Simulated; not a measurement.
# BH₂IOSZn: single points with varied inputs

How do the results and run time of BH₂IOSZn respond when the settings are drawn wide?

Method: the settings change from run to run; program: unnamed code, Gaussian basis.

## Step 1: The geometry

The geometry comes from an earlier relaxation with PBE0-D4 in a triple-zeta def2 set; it is a stationary point, not always the lowest conformer. I takes a core potential in def2 sets; no spin-orbit term is included.

SMILES `O[B](I)[Zn][SH]`, 7 atoms, charge 0, spin multiplicity 1.

Atoms are counted from 1 here; the program's logs count them from 0.

Bond lengths: O1–B2 1.338 Å, O1–H6 0.965 Å, B2–I3 2.187 Å, B2–Zn4 2.055 Å, Zn4–S5 2.178 Å, S5–H7 1.345 Å. Angles: B2–O1–H6 115.1°, O1–B2–I3 117.9°, O1–B2–Zn4 125.4°, I3–B2–Zn4 116.8°, B2–Zn4–S5 178.1°, Zn4–S5–H7 92.5°.

## Step 2: PBEsol/ANO-RCC-VTZP

This run has charge +1, multiplicity 2, restricted open-shell orbitals, D4 dispersion, relativity set to scalar.

Input file in.yaml:

```yaml
crystal:
  periodic: [false, false, false]
  atoms:
    - {symbol: O, position_ang: [-1.272788, 0.969502, -1.514312]}
    - {symbol: B, position_ang: [-0.882231, 0.349693, -0.394666]}
    - {symbol: I, position_ang: [-2.408048, -0.119155, 1.100855]}
    - {symbol: Zn, position_ang: [1.046804, -0.205743, 0.046258]}
    - {symbol: S, position_ang: [3.067314, -0.821185, 0.576949]}
    - {symbol: H, position_ang: [-2.216985, 1.161789, -1.568552]}
    - {symbol: H, position_ang: [2.665944, -1.334910, 1.753479]}
basis:
  gaussian: {orbitals: ANO-RCC-VTZP}
total_charge: 1
magnetization: {spin_polarized: false, initial_magnetization: 1}
hamiltonian: {xc: {name: PBEsol}, dispersion: d4, pseudopotentials: {relativity: scalar}}
output: {forces: true}
```

On the command line:

```sh
$ dft run in.yaml --threads 4 --pin off --events-out ev --progress --plain --max-ram 10444MiB
```

What it wrote, shortened:

```text
Functional definition: PBEsol
  name "PBEsol"
  cite "Perdew et al., Phys. Rev. Lett. 100, 136406 (2008) doi:10.1103/PhysRevLett.100.136406"
  cite "Perdew, Burke & Ernzerhof, Phys. Rev. Lett. 77, 3865 (1996) doi:10.1103/PhysRevLett.77.3865"
  parent pbesol
[...]
2074 factors; their error is unknown
[...]
mean field -255937.62382496 eV, -9405.5341948151 hartree, gradient 1.5e-5 eV, S^2 0.750000; 9 other end points of the search recorded, 0 dependent functions left out
[...]
reference -255937.62389141 eV, -9405.5341972571 hartree; 57, 56 occupied and 192, 193 virtual orbitals, 2074 factors
Total energy: -255937.68853132 eV, -9405.5365727301 hartree
Relativity: scalar
Atom 0 at    -1.272788     0.969502    -1.514312 Å, force     1.136554    -0.443108     0.502235 eV/Å
Atom 1 at    -0.882231     0.349693    -0.394666 Å, force    -1.101015     0.163772    -0.416494 eV/Å
Atom 2 at    -2.408048    -0.119155     1.100855 Å, force     0.537659    -0.064813     0.045177 eV/Å
Atom 3 at     1.046804    -0.205743     0.046258 Å, force    -0.146990     0.231037     0.144975 eV/Å
Atom 4 at     3.067314    -0.821185     0.576949 Å, force     0.236626     0.126877    -0.460527 eV/Å
Atom 5 at    -2.216985     1.161789    -1.568552 Å, force    -0.515658     0.221952    -0.232440 eV/Å
Atom 6 at     2.665944    -1.334910     1.753479 Å, force    -0.147176    -0.235718     0.417073 eV/Å
Dipole moment:     0.402813     0.006218    -0.093988 e Å
```

Run time: 64 s. Hardware: 4 threads of Arm Neoverse V1, shared host; peak memory 1.6 GiB.

Largest force 1.319 eV/Å.

## Step 3: wB97/def2-SVPD

Set apart from the defaults: a grid of angular degree 23.

in.yaml, as its differences from that of step 2:

```diff
@@ -11,6 +11,3 @@
 basis:
-  gaussian: {orbitals: ANO-RCC-VTZP}
-total_charge: 1
-magnetization: {spin_polarized: false, initial_magnetization: 1}
-hamiltonian: {xc: {name: PBEsol}, dispersion: d4, pseudopotentials: {relativity: scalar}}
-output: {forces: true}
+  gaussian: {orbitals: def2-SVPD, final_grid: {core_spheres: 8, valence_spheres: 7, degree: 23}}
+hamiltonian: {xc: {name: wB97}}
```

Same command.

What it wrote, shortened:

```text
Functional definition: wB97
  name "wB97"
  cite "Chai & Head-Gordon, J. Chem. Phys. 128, 084106 (2008) doi:10.1063/1.2834918"
  cite "Becke, J. Chem. Phys. 107, 8554 (1997) doi:10.1063/1.475007"
[...]
  # The coefficients of nought are those of the uniform gas.
[...]
      + integral(e_c_pw_opposite_spin*poly(b97_u_opposite, 1, cos1, cos2, cos3, cos4))
1502 factors; their error is unknown
567 factors; integrals over basis functions are off by at most 3.9e-5 eV
[...]
mean field -70107.51001048 eV, -2576.4034723081 hartree, gradient 5.6e-5 eV, S^2 0.000000; 0 other end points of the search recorded, 0 dependent functions left out
reference -70107.50999040 eV, -2576.4034715702 hartree; 43, 43 occupied and 112, 112 virtual orbitals, 1502 factors
Total energy: -70107.50999040 eV, -2576.4034715702 hartree
```

It took 2.2 s on 4 threads of Arm Neoverse V1, shared host; peak memory 0.34 GiB.

## Step 4: B97/ANO-RCC-VTZP

This run has a grid of angular degree 23, the search for lower states set to light.

in.yaml, as its differences from that of step 3:

```diff
@@ -11,3 +11,4 @@
 basis:
-  gaussian: {orbitals: def2-SVPD, final_grid: {core_spheres: 8, valence_spheres: 7, degree: 23}}
-hamiltonian: {xc: {name: wB97}}
+  gaussian: {orbitals: ANO-RCC-VTZP, final_grid: {core_spheres: 8, valence_spheres: 7, degree: 23}}
+hamiltonian: {xc: {name: B97}}
+scf: {lower_state_search: light}
```

The command is unchanged.

What it wrote, shortened:

```text
Functional definition: B97
  name "B97"
  cite "Becke, J. Chem. Phys. 107, 8554 (1997) doi:10.1063/1.475007"
[...]
      + integral(e_c_pw_opposite_spin*poly(b97_u_opposite, cos0, cos1, cos2))
2317 factors; their error is unknown
[...]
mean field -256114.80762314 eV, -9412.0455792986 hartree, gradient 5.8e-5 eV, S^2 0.000000; 0 other end points of the search recorded, 0 dependent functions left out
reference -256114.80766652 eV, -9412.0455808928 hartree; 57, 57 occupied and 192, 192 virtual orbitals, 2317 factors
Total energy: -256114.80766652 eV, -9412.0455808928 hartree
Relativity: scalar
```

Wall time 10 s (4 threads of Arm Neoverse V1, shared host); peak memory 1.1 GiB.

## Step 5: CCSD(T)/def2-mTZVP

Set apart from the defaults: atoms shaken by 0.03 Å, 2 DIIS vectors, high accuracy, the search for lower states set to off.

Input file in.yaml:

```yaml
crystal:
  periodic: [false, false, false]
  atoms:
    - {symbol: O, position_ang: [-1.279891, 0.946123, -1.496632]}
    - {symbol: B, position_ang: [-0.817837, 0.338161, -0.402090]}
    - {symbol: I, position_ang: [-2.431405, -0.111089, 1.067361]}
    - {symbol: Zn, position_ang: [1.054722, -0.172258, -0.000785]}
    - {symbol: S, position_ang: [2.987727, -0.826059, 0.565381]}
    - {symbol: H, position_ang: [-2.214316, 1.151832, -1.544450]}
    - {symbol: H, position_ang: [2.665449, -1.325278, 1.743488]}
basis:
  gaussian: {orbitals: def2-mTZVP}
hamiltonian: {xc: {name: HF}}
correlation: {method: ccsd_t, diis_vectors: 2}
accuracy: high
scf: {lower_state_search: off}
```

Same command.

What it wrote, shortened:

```text
Functional definition: HF
  name "HF"
  cite "Fock, Z. Phys. 61, 126 (1930) doi:10.1007/BF01340294"
  parent pbe
[...]
2723 factors; integrals over basis functions are off by at most 3.8e-8 eV
[...]
mean field -70008.16137697 eV, -2572.7524773673 hartree, gradient 1.3e-8 eV, S^2 0.000000; 0 other end points of the search recorded, 0 dependent functions left out
16 core orbitals not correlated, not the lowest: weight in the atoms' cores, before any rotation towards them, 1.000 or more for the frozen orbitals, at most 0.000 for the correlated occupied ones
reference -70008.16137697 eV, -2572.7524773673 hartree; 27, 27 occupied and 97, 97 virtual orbitals, 2723 factors
second order -28.90459679 eV of doubles, -0.00000000 eV of singles
cycle   1  -26.19202010 eV  change     2.7e0 eV  update   1.6e-1
[...]
cycle  26  -27.65951186 eV  change   -5.7e-9 eV  update   3.5e-9
perturbative correction -0.80865587 eV, -0.0297175551 hartree
Total energy: -70036.62954470 eV, -2573.7986632351 hartree
Checks for a lower state left out: stability, starts, cluster_reference, orbital_swaps, neighbouring_geometries, increment
```

It took 1.9 min on 4 threads of Arm Neoverse V1, shared host; peak memory 1.8 GiB.

T1 0.014.

## Step 6: HSE06/STO-3G

Options: multiplicity 3, restricted open-shell orbitals, atoms shaken by 0.03 Å, D3(BJ) with three-body dispersion, relativity set to scalar.

Input file in.yaml:

```yaml
crystal:
  periodic: [false, false, false]
  atoms:
    - {symbol: O, position_ang: [-1.250914, 0.991270, -1.445813]}
    - {symbol: B, position_ang: [-0.891480, 0.351200, -0.414510]}
    - {symbol: I, position_ang: [-2.379634, -0.115943, 1.100874]}
    - {symbol: Zn, position_ang: [1.075189, -0.177026, -0.006337]}
    - {symbol: S, position_ang: [3.120023, -0.838523, 0.574273]}
    - {symbol: H, position_ang: [-2.237615, 1.198035, -1.542716]}
    - {symbol: H, position_ang: [2.747247, -1.303345, 1.704543]}
basis:
  gaussian: {orbitals: STO-3G}
magnetization: {spin_polarized: false, initial_magnetization: 2}
hamiltonian: {xc: {name: HSE06}, dispersion: d3bjatm, pseudopotentials: {relativity: scalar}}
```

Same command.

What it wrote, shortened:

```text
Functional definition: HSE06
  name "HSE06"
  cite "Heyd, Scuseria & Ernzerhof, J. Chem. Phys. 118, 8207 (2003) doi:10.1063/1.1564060"
  cite "Krukau, Vydrov, Izmaylov & Scuseria, J. Chem. Phys. 125, 224106 (2006) doi:10.1063/1.2404663"
  cite "Heyd & Scuseria, J. Chem. Phys. 120, 7274 (2004) doi:10.1063/1.1668634"
  cite "Ernzerhof & Perdew, J. Chem. Phys. 109, 3313 (1998) doi:10.1063/1.476928"
  cite "Perdew, Burke & Ernzerhof, Phys. Rev. Lett. 77, 3865 (1996) doi:10.1103/PhysRevLett.77.3865"
  parent pbe
[...]
  # The whole range is PBE's own exchange, as in plane waves. The composition of these papers is wPBEh.
[...]
711 factors; integrals over basis functions are off by at most 4.9e-4 eV
75 factors; integrals over basis functions are off by at most 2.7e-7 eV
[...]
mean field -251710.85212393 eV, -9250.2031998109 hartree, gradient 1.8e-6 eV, S^2 2.000000; 12 other end points of the search recorded, 0 dependent functions left out
reference -251710.85214787 eV, -9250.2032006908 hartree; 58, 56 occupied and 8, 10 virtual orbitals, 711 factors
Total energy: -251711.01123116 eV, -9250.2090468936 hartree
Relativity: scalar
```

Wall time 40 s (4 threads of Arm Neoverse V1, shared host); peak memory 0.34 GiB.

## Step 7: rPW86-PBE/x2c-TZVPPall

Options: D3(BJ) dispersion, relativity set to scalar.

Input file in.yaml:

```yaml
crystal:
  periodic: [false, false, false]
  atoms:
    - {symbol: O, position_ang: [-1.272788, 0.969502, -1.514312]}
    - {symbol: B, position_ang: [-0.882231, 0.349693, -0.394666]}
    - {symbol: I, position_ang: [-2.408048, -0.119155, 1.100855]}
    - {symbol: Zn, position_ang: [1.046804, -0.205743, 0.046258]}
    - {symbol: S, position_ang: [3.067314, -0.821185, 0.576949]}
    - {symbol: H, position_ang: [-2.216985, 1.161789, -1.568552]}
    - {symbol: H, position_ang: [2.665944, -1.334910, 1.753479]}
basis:
  gaussian: {orbitals: x2c-TZVPPall}
hamiltonian: {xc: {name: rPW86-PBE}, dispersion: d3bj, pseudopotentials: {relativity: scalar}}
output: {forces: true}
```

The command is unchanged.

What it wrote, shortened:

```text
Functional definition: rPW86-PBE
  name "rPW86-PBE"
  cite "Murray, Lee & Langreth, J. Chem. Theory Comput. 5, 2754 (2009) doi:10.1021/ct900365q"
  cite "Perdew, Burke & Ernzerhof, Phys. Rev. Lett. 77, 3865 (1996) doi:10.1103/PhysRevLett.77.3865"
  parent pbe
[...]
1711 factors; their error is unknown
[...]
mean field -256210.26586861 eV, -9415.5536051157 hartree, gradient 3.2e-5 eV, S^2 0.000000; 0 other end points of the search recorded, 0 dependent functions left out
[...]
reference -256210.26597993 eV, -9415.5536092069 hartree; 57, 57 occupied and 199, 199 virtual orbitals, 1711 factors
Total energy: -256210.45746105 eV, -9415.5606460082 hartree
Relativity: scalar
Atom 0 at    -1.272788     0.969502    -1.514312 Å, force     0.335648     0.193128    -0.511659 eV/Å
Atom 1 at    -0.882231     0.349693    -0.394666 Å, force     0.460138    -0.260445     0.364909 eV/Å
Atom 2 at    -2.408048    -0.119155     1.100855 Å, force    -0.188622    -0.091258     0.252402 eV/Å
Atom 3 at     1.046804    -0.205743     0.046258 Å, force    -0.262431     0.087546    -0.084177 eV/Å
Atom 4 at     3.067314    -0.821185     0.576949 Å, force     0.134016     0.057595    -0.163494 eV/Å
Atom 5 at    -2.216985     1.161789    -1.568552 Å, force    -0.413488     0.091823    -0.039175 eV/Å
Atom 6 at     2.665944    -1.334910     1.753479 Å, force    -0.065261    -0.078390     0.181194 eV/Å
Dipole moment:    -0.447477     0.130293    -0.106160 e Å
```

Run time: 9.5 s. Hardware: 4 threads of Arm Neoverse V1, shared host; peak memory 0.48 GiB.

Largest force 0.642 eV/Å, dipole 2.30 D.

## Step 8: BHLYP/def2-SVP

Options: charge +1, multiplicity 2, restricted open-shell orbitals, D3(BJ) with three-body dispersion.

in.yaml, as its differences from that of step 7:

```diff
@@ -11,4 +11,5 @@
 basis:
-  gaussian: {orbitals: x2c-TZVPPall}
-hamiltonian: {xc: {name: rPW86-PBE}, dispersion: d3bj, pseudopotentials: {relativity: scalar}}
-output: {forces: true}
+  gaussian: {orbitals: def2-SVP}
+total_charge: 1
+magnetization: {spin_polarized: false, initial_magnetization: 1}
+hamiltonian: {xc: {name: BHLYP}, dispersion: d3bjatm}
```

Same command.

What it wrote, shortened:

```text
Functional definition: BHLYP
  name "BHLYP"
  cite "Becke, J. Chem. Phys. 98, 1372 (1993) doi:10.1063/1.464304"
  cite "Becke, Phys. Rev. A 38, 3098 (1988) doi:10.1103/PhysRevA.38.3098"
  cite "Lee, Yang & Parr, Phys. Rev. B 37, 785 (1988) doi:10.1103/PhysRevB.37.785"
[...]
1167 factors; integrals over basis functions are off by at most 1.5e-3 eV
[...]
mean field -70089.43592151 eV, -2575.7392617895 hartree, gradient 9.6e-6 eV, S^2 0.750000; 7 other end points of the search recorded, 0 dependent functions left out
reference -70089.43609954 eV, -2575.7392683319 hartree; 43, 42 occupied and 70, 71 virtual orbitals, 1167 factors
Total energy: -70089.76185648 eV, -2575.7512396786 hartree
```

It took 18 s on 4 threads of Arm Neoverse V1, shared host; peak memory 0.54 GiB.

## Step 9: The runs in one table

| level | charge | multiplicity | geometry | functions | energy (eV) | time |
| --- | --- | --- | --- | --- | --- | --- |
| PBEsol/ANO-RCC-VTZP | 1 | 2 | relaxed | 249 | -255937.689 | 64 s |
| wB97/def2-SVPD | 0 | 1 | relaxed | 155 | -70107.510 | 2.2 s |
| B97/ANO-RCC-VTZP | 0 | 1 | relaxed | 249 | -256114.808 | 10 s |
| CCSD(T)/def2-mTZVP | 0 | 1 | shaken | 140 | -70036.630 | 1.9 min |
| HSE06/STO-3G | 0 | 3 | shaken | 66 | -251711.011 | 40 s |
| rPW86-PBE/x2c-TZVPPall | 0 | 1 | relaxed | 256 | -256210.457 | 9.5 s |
| BHLYP/def2-SVP | 1 | 2 | relaxed | 113 | -70089.762 | 18 s |

## Step 10: Results

```
                                         quantity                        value
                                             runs                            7
                                         quickest        wB97/def2-SVPD, 2.2 s
                                          slowest  CCSD(T)/def2-mTZVP, 1.9 min
spread of total energies, same state and geometry                  186102.9 eV
```

**Reading.** CCSD(T)/def2-mTZVP took 52 times as long as wB97/def2-SVPD. The jobs differ in tasks and options as well as level. Total energies at one charge and spin differ by 186103 eV between levels, so only differences within one level mean anything. Some of these runs are scalar-relativistic and others not, which shifts the totals of all-electron atoms past neon by several eV an atom and more; core potentials, where a basis has them, take the core out of the total altogether. At the PBE0-D4/def2-TZVP geometry and in the same state, the sound runs without point charges leave forces up to 0.64 eV/Å (rPW86-PBE/x2c-TZVPPall).
